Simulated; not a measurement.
# KH: a trial structure relaxed, part 3 of 3

Aim: relax a trial structure of KH and see where it ends, then test the end with a random kick.

DFT PBE, scalar-relativistic, plane waves, PAW. The steps go on from the part before.

## 6. Random kick, then relaxation

Atoms are moved at random (σ = 0.05 Å a coordinate) and the cell is strained at random (σ = 1.5 % a component).

Input file input.yaml:

```yaml
crystal:
  lattice:
    - [1.9297074646, -3.3563758192, 0.0191149997]
    - [-5.8708213862, -3.4035447544, -0.0153573168]
    - [-0.030067257, 0.0211438767, -6.8265382627]
  atoms:
    - { symbol: K, position: [-0.0058480483, 0.6663900081, 0.2507042511] }
    - { symbol: K, position: [0.521741733, 0.1680149481, 0.2546862528] }
    - { symbol: K, position: [0.493101704, 0.8329278711, 0.7535181911] }
    - { symbol: K, position: [0.9916003208, 0.3420536462, 0.7394220159] }
    - { symbol: H, position: [0.5054448589, 0.4945591144, 0.987950586] }
    - { symbol: H, position: [0.9855763462, 0.9995451725, 1.0064920716] }
    - { symbol: H, position: [0.5072886882, 0.4957424894, 0.5047977696] }
    - { symbol: H, position: [1.0010943972, 1.0007667503, 0.5024288618] }
basis:
  ecutwfc: 420
kpoints:
  mp_grid: { grid: [4, 2, 2] }
hamiltonian:
  xc: pbe
scf:
  occupations: { method: gaussian, width: 0.1 }
  lower_state_search: "off"
output:
  forces: true
  stress: true
  eigenvalues: true
relax:
  adjacent_minimum: "off"
  f_tol: 0.025
  max_steps: 60
  cell: { stress_tol: 0.25 }
```

Run with:

```console
dft run input.yaml --threads 1 --pin off --max-ram 2048MiB --backend cpu --events-out ev --progress --plain --runs-dir out
```

Output:

```text
Warning: RAYON_NUM_THREADS=1 ignored (pool sized by the plan → 1); use --threads N
Engine: dft, aarch64-unknown-linux-gnu
Pseudopotentials: kind: paw
Pseudopotential: K, paw, valence charge 9, recommended cutoff 420 eV (normal), K.paw
Pseudopotential: H, paw, valence charge 1, recommended cutoff 420 eV (normal), H.paw
Functional definition: PBE
  parameter kappa = 0.804
  parameter beta = 0.06672455060314922
  exchange = pbe_x(kappa = kappa, mu = beta*pi^2/3)
  correlation = pbe_c(beta = beta)
Crystal: 8 atoms, lattice volume = 179.345 Å³
Basis set: ecut = 420 eV, 3535 PW (Γ), exchange–correlation on 54×96×96 points (8 copies of the dense FFT grid, shifted against one another)
Bands: 28, of which v1, the nominal top of the filled ones, is band 20 counted from 1 (19 counted from 0)
Symmetry: 1 space group operations
Space group: P1 (ITA 1), of the structure as read, at distance tolerance 5.6e-5 Å
k-points: 12 of 16 (time reversal used)
Non-local potential: K, projectors of the file, l = 0: 3, l = 1: 2, l = 2: 2
Non-local potential: H, projectors of the file, l = 0: 2, l = 1: 1
PAW form: soft (Blöchl's): semilocal exchange-correlation on the pseudo side does not see the compensation charge
PAW one-centre angular grid: K, 110 points (default); XC on 64 Gauss nodes
PAW one-centre angular grid: H, 110 points (default); XC on 64 Gauss nodes
Initial density: superposition of atomic densities (neutral atoms: chi_scale 0, normalization atom), corrected by the library's trained network
Initial wavefunctions: pseudopotential atomic-orbital guess
Functional: x = pbe(κ = 0.804, μ = 0.2195149727645171), c = pbe(β = 0.06672455060314922)
SCF iter   1: F=—  HF=-6215.976568 eV  |F-HF|=—  |Δ(HF+E_count)|=         —  Δρ=5.51e-4  dr2=5.80e-4  ethr=1.77e-3  ⟨swp⟩=9.0  Hψ=1768  notcnv=0
preconditioner: auto → Resta (q_TF=auto, 2.125 Å⁻¹)  ε∞=2.1  [insulator: Δε(μ)=3.139 eV  Ē_g=14.995 eV  σ=0.100 eV  W_gap=1.00  n_scr=38 (ndim 8)  ℏωp=15.7 eV  f_vac=0.043  D(μ)=0.00/eV (n_scr^D=0)  ε∞_Penn≈2.1]
SCF iter   2: F=—  HF=-6215.974566 eV  |F-HF|=—  |Δ(HF+E_count)|=   2.00e-3  Δρ=3.08e-4  dr2=1.70e-4  ethr=1.45e-6  ⟨swp⟩=2.0  Hψ=672  notcnv=0
SCF iter   3: F=—  HF=-6215.974808 eV  |F-HF|=—  |Δ(HF+E_count)|=   2.42e-4  Δρ=1.31e-4  dr2=2.66e-5  ethr=4.24e-7  ⟨swp⟩=2.0  Hψ=499  notcnv=0
SCF iter   4: F=—  HF=-6215.974824 eV  |F-HF|=—  |Δ(HF+E_count)|=   1.61e-5  Δρ=5.43e-5  dr2=4.11e-6  ethr=6.65e-8  ⟨swp⟩=3.0  Hψ=487  notcnv=0
iter 5 did not close the SCF: its close was put off for the readings that it lacked (scf_convergence_deferred on its scf_iter line)
SCF iter   5: F=-6215.974824 eV  HF=-6215.974824 eV  |F-HF|=6.42e-8  |Δ(HF+E_count)|=   7.07e-7  Δρ=5.71e-6  dr2=6.77e-8  ethr=1.03e-8  ⟨swp⟩=2.0  Hψ=491  notcnv=0
SCF iter   6: F=-6215.974824 eV  HF=-6215.974824 eV  |F-HF|=3.40e-9  |Δ(HF+E_count)|=   7.55e-8  Δρ=1.89e-6  dr2=7.05e-9  ethr=1.69e-10  ⟨swp⟩=6.5  Hψ=1441  notcnv=0
SCF 1 converged in 6 iterations: F = -6215.974824 eV  dr2 = 7.05e-9
relax step   1: F+E_penalty+E_count = -6215.97482444 eV  Δ(F+E_penalty+E_count) = +0.000e0 eV  max|allowed force component| = 1.632e-1 eV/Å  Δτ_max = 0.0000 Å  P = +0.363 GPa  Ω = 179.345 Å³  (6 SCF iters, dr2 threshold 1.00e-7 eV, accepted)
Crystal: 8 atoms, lattice volume = 182.810 Å³
Basis set: ecut = 420 eV, 3615 PW (Γ), exchange–correlation on 54×96×96 points (8 copies of the dense FFT grid, shifted against one another)
Initial density: handed on by an earlier stage of this run
Initial wavefunctions: those handed on with the density
iter 1 solved again at ethr=1.34e-4 eV; its pass at ethr=3.10e-3 eV (dr2=5.37e-2 eV) is discarded
SCF iter   1: F=—  HF=-6215.985649 eV  |F-HF|=—  |Δ(HF+E_count)|=         —  Δρ=4.59e-3  dr2=5.24e-2  ethr=1.34e-4  ⟨swp⟩=1.2  Hψ=2081  notcnv=0
preconditioner: auto → Resta (q_TF=auto, 2.118 Å⁻¹)  ε∞=2.1  [insulator: Δε(μ)=3.022 eV  Ē_g=14.999 eV  σ=0.100 eV  W_gap=1.00  n_scr=38 (ndim 8)  ℏωp=15.5 eV  f_vac=0.051  D(μ)=0.00/eV (n_scr^D=0)  ε∞_Penn≈2.1]
SCF iter   2: F=—  HF=-6215.975001 eV  |F-HF|=—  |Δ(HF+E_count)|=   1.06e-2  Δρ=2.07e-3  dr2=1.02e-2  ethr=1.31e-4  ⟨swp⟩=2.0  Hψ=364  notcnv=0
SCF iter   3: F=—  HF=-6215.973830 eV  |F-HF|=—  |Δ(HF+E_count)|=   1.17e-3  Δρ=2.72e-4  dr2=1.61e-4  ethr=2.55e-5  ⟨swp⟩=2.0  Hψ=384  notcnv=0
SCF iter   4: F=—  HF=-6215.973995 eV  |F-HF|=—  |Δ(HF+E_count)|=   1.66e-4  Δρ=8.14e-5  dr2=1.59e-5  ethr=4.04e-7  ⟨swp⟩=2.1  Hψ=523  notcnv=0
SCF iter   5: F=—  HF=-6215.974024 eV  |F-HF|=—  |Δ(HF+E_count)|=   2.88e-5  Δρ=1.85e-5  dr2=8.82e-7  ethr=3.98e-8  ⟨swp⟩=2.0  Hψ=528  notcnv=0
SCF iter   6: F=-6215.974026 eV  HF=-6215.974026 eV  |F-HF|=7.12e-8  |Δ(HF+E_count)|=   1.42e-6  Δρ=4.95e-6  dr2=5.18e-8  ethr=2.00e-9  ⟨swp⟩=7.6  Hψ=1433  notcnv=0
SCF 2 converged in 6 iterations: F = -6215.974026 eV  dr2 = 5.18e-8
relax step   2: F+E_penalty+E_count = -6215.97402562 eV  Δ(F+E_penalty+E_count) = +7.988e-4 eV  max|allowed force component| = 1.970e-1 eV/Å  Δτ_max = 0.1931 Å  P = +0.050 GPa  Ω = 182.810 Å³  energy of the carried Pulay correction = -8.775e-4 eV  (6 SCF iters, dr2 threshold 8.00e-7 eV, accepted)
Crystal: 8 atoms, lattice volume = 182.778 Å³
iter 1 solved again at ethr=3.89e-5 eV; its pass at ethr=3.10e-3 eV (dr2=1.55e-2 eV) is discarded
SCF iter   1: F=—  HF=-6216.012656 eV  |F-HF|=—  |Δ(HF+E_count)|=         —  Δρ=2.59e-3  dr2=1.63e-2  ethr=3.89e-5  ⟨swp⟩=2.2  Hψ=1855  notcnv=0
preconditioner: auto → Resta (q_TF=auto, 2.118 Å⁻¹)  ε∞=2.1  [insulator: Δε(μ)=3.130 eV  Ē_g=14.986 eV  σ=0.100 eV  W_gap=1.00  n_scr=38 (ndim 8)  ℏωp=15.5 eV  f_vac=0.046  D(μ)=0.00/eV (n_scr^D=0)  ε∞_Penn≈2.1]
SCF iter   2: F=—  HF=-6216.009856 eV  |F-HF|=—  |Δ(HF+E_count)|=   2.80e-3  Δρ=1.20e-3  dr2=3.26e-3  ethr=3.89e-5  ⟨swp⟩=2.0  Hψ=371  notcnv=0
SCF iter   3: F=—  HF=-6216.009633 eV  |F-HF|=—  |Δ(HF+E_count)|=   2.23e-4  Δρ=2.53e-4  dr2=1.22e-4  ethr=8.16e-6  ⟨swp⟩=2.0  Hψ=384  notcnv=0
SCF iter   4: F=—  HF=-6216.009677 eV  |F-HF|=—  |Δ(HF+E_count)|=   4.46e-5  Δρ=6.35e-5  dr2=1.11e-5  ethr=3.05e-7  ⟨swp⟩=2.0  Hψ=528  notcnv=0
SCF iter   5: F=-6216.009696 eV  HF=-6216.009695 eV  |F-HF|=8.99e-7  |Δ(HF+E_count)|=   1.76e-5  Δρ=1.50e-5  dr2=4.45e-7  ethr=2.00e-9  ⟨swp⟩=6.4  Hψ=1743  notcnv=0
SCF 3 converged in 5 iterations: F = -6216.009696 eV  dr2 = 4.45e-7
relax step   3: F+E_penalty+E_count = -6216.00969572 eV  Δ(F+E_penalty+E_count) = -3.567e-2 eV  max|allowed force component| = 8.112e-3 eV/Å  Δτ_max = 0.0948 Å  P = +0.036 GPa  Ω = 182.778 Å³  energy of the carried Pulay correction = -8.695e-4 eV  (5 SCF iters, dr2 threshold 8.00e-7 eV, accepted)
Initial wavefunctions: pseudopotential atomic-orbital guess (no wavefunctions were taken with the density)
iter 1 solved again at ethr=6.98e-8 eV; its pass at ethr=3.10e-3 eV (dr2=2.79e-5 eV) is discarded
SCF iter   1: F=—  HF=-6216.009972 eV  |F-HF|=—  |Δ(HF+E_count)|=         —  Δρ=8.74e-5  dr2=9.83e-7  ethr=6.98e-8  ⟨swp⟩=3.2  Hψ=2651  notcnv=0
preconditioner: auto → Resta (q_TF=auto, 2.118 Å⁻¹)  ε∞=2.1  [insulator: Δε(μ)=3.131 eV  Ē_g=14.984 eV  σ=0.100 eV  W_gap=1.00  n_scr=38 (ndim 8)  ℏωp=15.5 eV  f_vac=0.046  D(μ)=0.00/eV (n_scr^D=0)  ε∞_Penn≈2.1]
SCF iter   2: F=—  HF=-6216.010463 eV  |F-HF|=—  |Δ(HF+E_count)|=   4.91e-4  Δρ=4.40e-5  dr2=2.88e-7  ethr=2.46e-9  ⟨swp⟩=2.0  Hψ=523  notcnv=0
SCF iter   3: F=—  HF=-6216.010625 eV  |F-HF|=—  |Δ(HF+E_count)|=   1.62e-4  Δρ=3.00e-6  dr2=1.69e-8  ethr=7.19e-10  ⟨swp⟩=2.0  Hψ=528  notcnv=0
SCF iter   4: F=-6216.010625 eV  HF=-6216.010625 eV  |F-HF|=1.43e-7  |Δ(HF+E_count)|=   1.23e-7  Δρ=1.37e-6  dr2=1.00e-9  ethr=5.00e-12  ⟨swp⟩=5.4  Hψ=1472  notcnv=0
SCF 4 converged in 4 iterations: F = -6216.010625 eV  dr2 = 1.00e-9
relax step   4: F+E_penalty+E_count = -6216.01062502 eV  Δ(F+E_penalty+E_count) = -9.293e-4 eV  max|allowed force component| = 8.213e-3 eV/Å  Δτ_max = 0.0000 Å  P = +0.041 GPa  Ω = 182.778 Å³  stress off target by 6.33e-2 GPa  SCF on the basis re-selected at this cell (its energy is not comparable with the rows above)  (4 SCF iters)
basis re-selected at this cell: Δ(F+E_penalty+E_count) = -9.293e-4 eV, ΔP = +0.004 GPa vs the last step (what re-selecting the basis moved, of the pressure what is left beyond the Pulay correction that the steps carried, after the strain that the cell walked since its last selection, with what the two solves' SCF thresholds leave and, on support functions, any second-order correction that the steps lacked; it is no measure of the basis error at this ecutwfc). This SCF's stress stands 6.33e-2 GPa from its target on what of the cell is left free (relax.cell.stress_tol is 2.50e-1 GPa) and its largest allowed force component is 8.21e-3 eV/Å (relax.f_tol is 2.50e-2 eV/Å): within both
SCF converged after 4 iterations
Free energy (F): -6216.010625 eV
Harris-Foulkes:  -6216.010625 eV  (|F-HF|=1.43e-7)
Internal energy: -6216.010625 eV  (E = F + TS)
E sigma→0 (E₀):  -6216.010625 eV
Fermi energy:    3.226281 eV
--- Per-component energies (eV) ---
  E_band       = -476.923974
  E_kinetic    = 1068.162191
  E_local      = -2478.453948  (includes V_loc(G=0)·N_el)
  E_nonlocal   = 55.953266
  E_hartree    = 850.394159
  E_xc         = -576.520354
  E_vxc        = -705.777153  (∫ρ·V_xc dr)
  E_paw        = -3129.043009  (= ΣΔE_a)
  E_vpaw       = -117.592213  (= ΣTr[D̂ρ^β])
  E_aug_tail   = -0.004320  (compensation charges beyond the density's cutoff)
  E_ewald      = -2006.498608
  E_smearing   = -0.000000  (= −TS)
  E_closure    = -0.000000  (closes the sum)
  Σ components = -6216.010625   (vs F -6216.010625, Δ=0.00e0)
--- Forces (eV/Å), atoms counted from 1 ---
  atom   1  K      0.00028244     0.00284957     0.00208542
  atom   2  K      0.00103363     0.00015010    -0.00605958
  atom   3  K      0.00509797     0.00176237    -0.00018016
  atom   4  K     -0.00079807    -0.00021161     0.00337503
  atom   5  H      0.00171477     0.00346407     0.00093266
  atom   6  H     -0.00441368    -0.00821339     0.00262083
  atom   7  H     -0.00401518     0.00114645    -0.00226883
  atom   8  H      0.00109782    -0.00094796    -0.00050552
  max |Σ_I F_I| component: 3.91e-7 eV/Å
--- Stress (GPa, compression-positive) ---
        0.034132      -0.002897      -0.010854
       -0.002897       0.035100       0.012864
       -0.010854       0.012864       0.052304
  P = ⅓ Tr σ = 0.0405 GPa (0.405 kbar)
--- Band table (eV; the first three rows and the last of 12) ---
  k-point 0: bands = ["-27.5784", "-27.5540", "-27.5423", "-27.5342", "-11.2653", "-11.2132", "-11.2080", "-11.0520", "-11.0330", "-10.9816", "-10.9691", "-10.9553", "-10.9548", "-10.9290", "-10.9288", "-10.9211", "-0.4141", "1.1543", "1.4558", "1.6115", "4.7903", "4.9829", "6.8140", "7.1830", "7.7384", "8.5889", "8.8012", "8.9351"]
  k-point 1: bands = ["-27.5675", "-27.5649", "-27.5396", "-27.5369", "-11.2580", "-11.2553", "-11.0719", "-11.0695", "-11.0084", "-11.0063", "-10.9906", "-10.9885", "-10.9438", "-10.9430", "-10.9409", "-10.9403", "0.3437", "0.3459", "1.3410", "1.3442", "5.8600", "5.8629", "6.5770", "6.5817", "7.5573", "7.5612", "9.0506", "9.0518"]
  k-point 2: bands = ["-27.5628", "-27.5599", "-27.5447", "-27.5416", "-11.1467", "-11.1435", "-11.1105", "-11.1084", "-11.0769", "-11.0747", "-10.9968", "-10.9935", "-10.9560", "-10.9527", "-10.9344", "-10.9314", "0.2761", "0.2779", "1.5186", "1.5205", "5.7616", "5.7633", "6.2563", "6.2628", "8.2396", "8.2414", "8.4182", "8.4196"]
  k-point 11: bands = ["-27.5411", "-27.5391", "-27.5384", "-27.5351", "-11.2582", "-11.2565", "-11.2562", "-11.2542", "-11.0093", "-11.0084", "-11.0067", "-11.0049", "-10.9924", "-10.9902", "-10.9897", "-10.9863", "1.3387", "1.3419", "1.3433", "1.3439", "5.8559", "5.8575", "5.8630", "5.8656", "7.5545", "7.5564", "7.5644", "7.5663"]
--- Relaxed structure (3 steps of the walk, 3 accepted, 1 SCFs on fresh bases) ---
  F+E_penalty+E_count = -6216.01062502 eV   max|allowed force component| = 8.213e-3 eV/Å   (the final SCF, on the basis selected at the relaxed cell)
  cell:  # Å, volume = 182.7777 Å³
    - [1.9626353058287211, -3.399559051089415, 0.0047464651862968565]
    - [-5.885912989094115, -3.3984024038355334, -0.0014786939958712202]
    - [-0.00546682817510678, 0.00649156001186782, -6.850920827644604]
  atoms:
    - { symbol: K, position: [0.0010161221986975093, 0.6667504932142084, 0.25032424362462924] }
    - { symbol: K, position: [0.4994892502288089, 0.16670739935006051, 0.2494834992947782] }
    - { symbol: K, position: [0.49927541150161536, 0.8337821069515924, 0.7499397466048321] }
    - { symbol: K, position: [1.000419684183668, 0.3335007048558397, 0.7501802134122992] }
    - { symbol: H, position: [0.5009185666228844, 0.5002313524702026, 1.0000676159056983] }
    - { symbol: H, position: [0.9979754717518786, 0.9990945714688994, 1.0001654419872228] }
    - { symbol: H, position: [0.5014837043892875, 0.49966078201722447, 0.49989959012387475] }
    - { symbol: H, position: [0.999421789123159, 1.000272589771971, 0.4999396489466636] }
```

Wall time 15 s (1 thread of Arm Neoverse V2, shared host); peak memory 0.34 GiB.

Step by step:

| step | energy from step 1 (eV/cell) | largest force component (eV/Å) | pressure (GPa) | volume (Å³) |
| --- | --- | --- | --- | --- |
| 1 | 0.0000 | 0.1632 | 0.36 | 179.35 |
| 2 | 0.0008 | 0.1970 | 0.05 | 182.81 |
| 3 | -0.0349 | 0.0081 | 0.04 | 182.78 |
| 4 | -0.0358 | 0.0082 | 0.04 | 182.78 |

Step 1 is the start. Step 4 repeats the geometry before it on a plane-wave basis chosen anew for that cell, so its energy need not be comparable with the rows above.

|  | before | after | change |
| --- | --- | --- | --- |
| a (Å) | 3.872 | 3.925 | +1.4 % |
| b (Å) | 6.786 | 6.797 | +0.2 % |
| c (Å) | 6.827 | 6.851 | +0.4 % |
| α (°) | 89.74 | 89.98 | +0.3 % |
| β (°) | 90.56 | 90.14 | -0.5 % |
| γ (°) | 89.79 | 90.00 | +0.2 % |
| volume (Å³/atom) | 22.42 | 22.85 | +1.9 % |
| shortest distance (Å) | 2.661 | 2.832 | +6.4 % |
| space group (0.01 Å) | P1 | P2_1 | changed |

Against the unmoved cell on the same mesh the energy changed by 0.0 meV/atom and the volume by -0.2 %. At a tolerance of 0.1 Å, which suits this loose relaxation, its space group is P6_3/mmc.

## 7. Outcome

What follows sums up all 3 parts. Changes of volume or cell count from the first structure of part 1.

```
                                                              quantity                                                                       value
                                symmetry at the end (tolerance 0.02 Å)                                              space group P6_3/mmc (No. 194)
                                                     conventional cell  a = 3.928 Å, b = 3.928 Å, c = 6.853 Å, α = 90.00°, β = 90.00°, γ = 120.00°
                                                                volume                                                               22.90 Å³/atom
energy over the elements (uncorrected; H, N, O, F and Cl as molecules)                                                               -0.17 eV/atom
                                                       gap on the mesh                                                                     3.12 eV
```

The space group P6_3/mmc (No. 194) is kept, and the volume per atom grows by 47.6 % from the first guess. It lies below the elements, which doesn't yet make it stable: competing phases were not computed in this session. The kicked cell came back to the same energy, so the end is stable against the distortions that fit this cell and this draw; modes that don't fit the cell aren't tested.
